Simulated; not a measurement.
**TiCH₃+ (triplet): one geometry, many settings**

Aim: run TiCH₃+ (triplet) at one geometry under a spread of methods and options, and see what each costs and gives.

Computed with an electronic-structure code, Gaussian basis. Level: the settings change from run to run.

26 further runs of the same task are left out: 9 that didn't finish, 17 set aside as unsound or not needed. Runs told in other sessions of the task aren't counted.

## (1) The geometry

The geometry is a PBE0/def2-TZVP stationary point (not a proven minimum) of the parent state, kept for this charge and spin.

5 atoms, charge 1, spin multiplicity 3.

Atoms are counted from 1 here; the program's logs count them from 0.

Bond lengths: Ti1–C2 2.062 Å, C2–H3 1.097 Å, C2–H4 1.096 Å, C2–H5 1.097 Å. Angles: Ti1–C2–H3 109.2°, Ti1–C2–H4 110.8°, Ti1–C2–H5 109.2°, H3–C2–H4 109.3°, H3–C2–H5 109.0°, H4–C2–H5 109.3°.

Geometry (Å):

```
Ti    0.00000    0.00012    0.51074
C     0.00000    0.00137   -1.55168
H    -0.89308   -0.52376   -1.91212
H     0.00002    1.02557   -1.94060
H     0.89307   -0.52379   -1.91212
```

## (2) HF (ROHF)/6-31G

File in.yaml:

```yaml
crystal:
  periodic: [false, false, false]
  atoms:
    - {symbol: Ti, position_ang: [0.000000, 0.000119, 0.510737]}
    - {symbol: C, position_ang: [0.000001, 0.001372, -1.551684]}
    - {symbol: H, position_ang: [-0.893080, -0.523764, -1.912121]}
    - {symbol: H, position_ang: [0.000017, 1.025571, -1.940604]}
    - {symbol: H, position_ang: [0.893066, -0.523791, -1.912120]}
basis:
  gaussian: {orbitals: 6-31G}
total_charge: 1
magnetization: {spin_polarized: false, initial_magnetization: 2}
hamiltonian: {xc: hf}
output: {orbitals: {seedname: orbitals}}
```

Command:

```
dft run in.yaml --threads 1 --pin off --events-out ev --progress --plain --max-ram 2393MiB
```

What it wrote:

```text
Functional definition: HF
  name "HF"
  cite "Fock, Z. Phys. 61, 126 (1930) doi:10.1007/BF01340294"
  parent pbe
  exchange = exact_x
  correlation = 0
627 factors; integrals over basis functions are off by at most 2.0e-4 eV
mean field evaluation 1: about -24144.7220 eV, gradient 5.1e1 eV
mean field evaluation 2: about -24144.7217 eV, gradient 5.1e1 eV
mean field evaluation 4: about -24153.1691 eV, gradient 1.3e1 eV
mean field evaluation 8: about -24154.7747 eV, gradient 1.9e0 eV
mean field evaluation 16: about -24155.4097 eV, gradient 1.6e-1 eV
mean field evaluation 32: about -24155.4923 eV, gradient 1.1e-1 eV
mean field evaluation 64: about -24155.4503 eV, gradient 4.7e-2 eV
mean field evaluation 96: about -24155.3471 eV, gradient 2.9e-1 eV
mean field evaluation 128: about -24155.4198 eV, gradient 5.2e-1 eV
mean field evaluation 160: about -24155.3968 eV, gradient 1.1e0 eV
mean field evaluation 192: about -24155.3786 eV, gradient 1.4e-1 eV
mean field evaluation 224: about -24148.8899 eV, gradient 1.6e1 eV
mean field evaluation 256: about -24154.9413 eV, gradient 4.4e-1 eV
mean field evaluation 288: about -24155.2090 eV, gradient 2.4e0 eV
mean field evaluation 320: about -24155.2155 eV, gradient 8.3e-1 eV
mean field evaluation 352: about -24150.3029 eV, gradient 3.1e0 eV
mean field evaluation 384: about -24154.7112 eV, gradient 7.3e0 eV
mean field evaluation 416: about -24153.1661 eV, gradient 1.3e1 eV
mean field evaluation 448: about -24155.4105 eV, gradient 8.3e-3 eV
mean field evaluation 480: about -24155.3155 eV, gradient 8.9e-1 eV
mean field -24155.49776025 eV, -887.6981695048 hartree, gradient 3.4e-6 eV, S^2 2.000000; 6 other end points of the search recorded, 0 dependent functions left out
reference -24155.49776025 eV, -887.6981695048 hartree; 16, 14 occupied and 28, 30 virtual orbitals, 627 factors
Total energy: -24155.49776025 eV, -887.6981695048 hartree
```

It took 2.7 s on 1 thread of Arm Neoverse V2, shared host.

## (3) NEVPT4(SD)(2,8)/STO-3G

in.yaml, as its differences from that of step 2:

```diff
@@ -9,6 +9,5 @@
 basis:
-  gaussian: {orbitals: 6-31G}
+  gaussian: {orbitals: STO-3G}
 total_charge: 1
 magnetization: {spin_polarized: false, initial_magnetization: 2}
-hamiltonian: {xc: hf}
-output: {orbitals: {seedname: orbitals}}
+correlation: {method: fic_nevpt4_sd, electrons: outside_noble_gas, active_space: {window: {electrons: 2, orbitals: 8}}}
```

Same command.

What it wrote, cut to the lines that bear on the results:

```text
Functional definition: HF
  name "HF"
  cite "Fock, Z. Phys. 61, 126 (1930) doi:10.1007/BF01340294"
  parent pbe
[...]
348 factors; integrals over basis functions are off by at most 1.4e-4 eV
[...]
mean field -23909.13293285 eV, -878.6444290900 hartree, gradient 1.6e-6 eV, S^2 2.000000; 17 other end points of the search recorded, 0 dependent functions left out
reference -23909.13293285 eV, -878.6444290900 hartree; 16, 14 occupied and 10, 12 virtual orbitals, 348 factors
state -23909.13461310 eV, -878.6444908381 hartree
state -23909.13461310 eV, -878.6444908381 hartree; corrected -23911.59388184 eV, -878.7348672971 hartree
WARN: 2 active orbitals are nearly empty or full. The corrections depend on them more than the energy does, and are more stable in an active space without them
Total energy: -23911.59388184 eV, -878.7348672971 hartree
```

Run time: 13 s. Hardware: 1 thread of Arm Neoverse V2, shared host.

From the report: 40 determinants; active occupations 1.00, 1.00, 0.00, 0.00, 0.00, 0.00, 0.00, 0.00. The report marks this result as in doubt.

## (4) CISD/def2-SVP

in.yaml, as its differences from that of step 3:

```diff
@@ -9,5 +9,7 @@
 basis:
-  gaussian: {orbitals: STO-3G}
+  gaussian: {orbitals: def2-SVP}
 total_charge: 1
 magnetization: {spin_polarized: false, initial_magnetization: 2}
-correlation: {method: fic_nevpt4_sd, electrons: outside_noble_gas, active_space: {window: {electrons: 2, orbitals: 8}}}
+correlation: {active_space: {ras: {orbitals: [4, 2, 44], electrons: 10, max_holes: 2, max_particles: 2}, fixed_orbitals: true}}
+scf: {lower_state_search: off}
+output: {forces: true}
```

Launched as before.

What it wrote, cut to the lines that bear on the results:

```text
Functional definition: HF
  name "HF"
  cite "Fock, Z. Phys. 61, 126 (1930) doi:10.1007/BF01340294"
  parent pbe
[...]
654 factors; integrals over basis functions are off by at most 1.2e-3 eV
[...]
mean field -24153.94953640 eV, -887.6412733276 hartree, gradient 1.8e-6 eV, S^2 2.000000; 1 other end points of the search recorded, 0 dependent functions left out
reference -24153.94953640 eV, -887.6412733276 hartree; 16, 14 occupied and 44, 46 virtual orbitals, 654 factors
state -24159.15972582 eV, -887.8327442572 hartree
[...]
Total energy: -24159.15972582 eV, -887.8327442572 hartree
Atom 0 at     0.000000     0.000119     0.510737 Å, force    -0.000000     0.008729     0.848142 eV/Å
Atom 1 at     0.000001     0.001372    -1.551684 Å, force    -0.000000    -0.032110    -0.216305 eV/Å
Atom 2 at    -0.893080    -0.523764    -1.912121 Å, force    -0.107888    -0.055773    -0.211031 eV/Å
Atom 3 at     0.000017     1.025571    -1.940604 Å, force     0.000002     0.134930    -0.209775 eV/Å
Atom 4 at     0.893066    -0.523791    -1.912120 Å, force     0.107887    -0.055776    -0.211031 eV/Å
Dipole moment:    -0.000001    -0.004549     1.225418 e Å
Checks for a lower state left out: starts, cluster_reference, orbital_swaps, neighbouring_geometries, increment
```

Run time: 11 s. Hardware: 1 thread of Arm Neoverse V2, shared host; peak memory 0.27 GiB.

From the report: 138,504 determinants.

## (5) All runs side by side

 † marks a result that the program doubts.

| level | correlated | functions | energy (eV) | time |
| --- | --- | --- | --- | --- |
| HF (ROHF)/6-31G |  | 44 | -24155.4978 | 2.7 s |
| NEVPT4(SD)(2,8)/STO-3G † | outside noble gas | 26 | -23911.5939 | 13 s |
| CISD/def2-SVP | outside noble gas | 60 | -24159.1597 | 11 s |

## (6) Results

| quantity | value |
| --- | --- |
| runs | 3 |
| quickest | HF (ROHF)/6-31G, 2.7 s |
| slowest | NEVPT4(SD)(2,8)/STO-3G †, 13 s |

**Reading.** Total energies in different bases, with other cores or another treatment of relativity can't be set against each other. NEVPT4(SD)(2,8)/STO-3G † took 5 times as long as HF (ROHF)/6-31G; the jobs differ in more than the method.
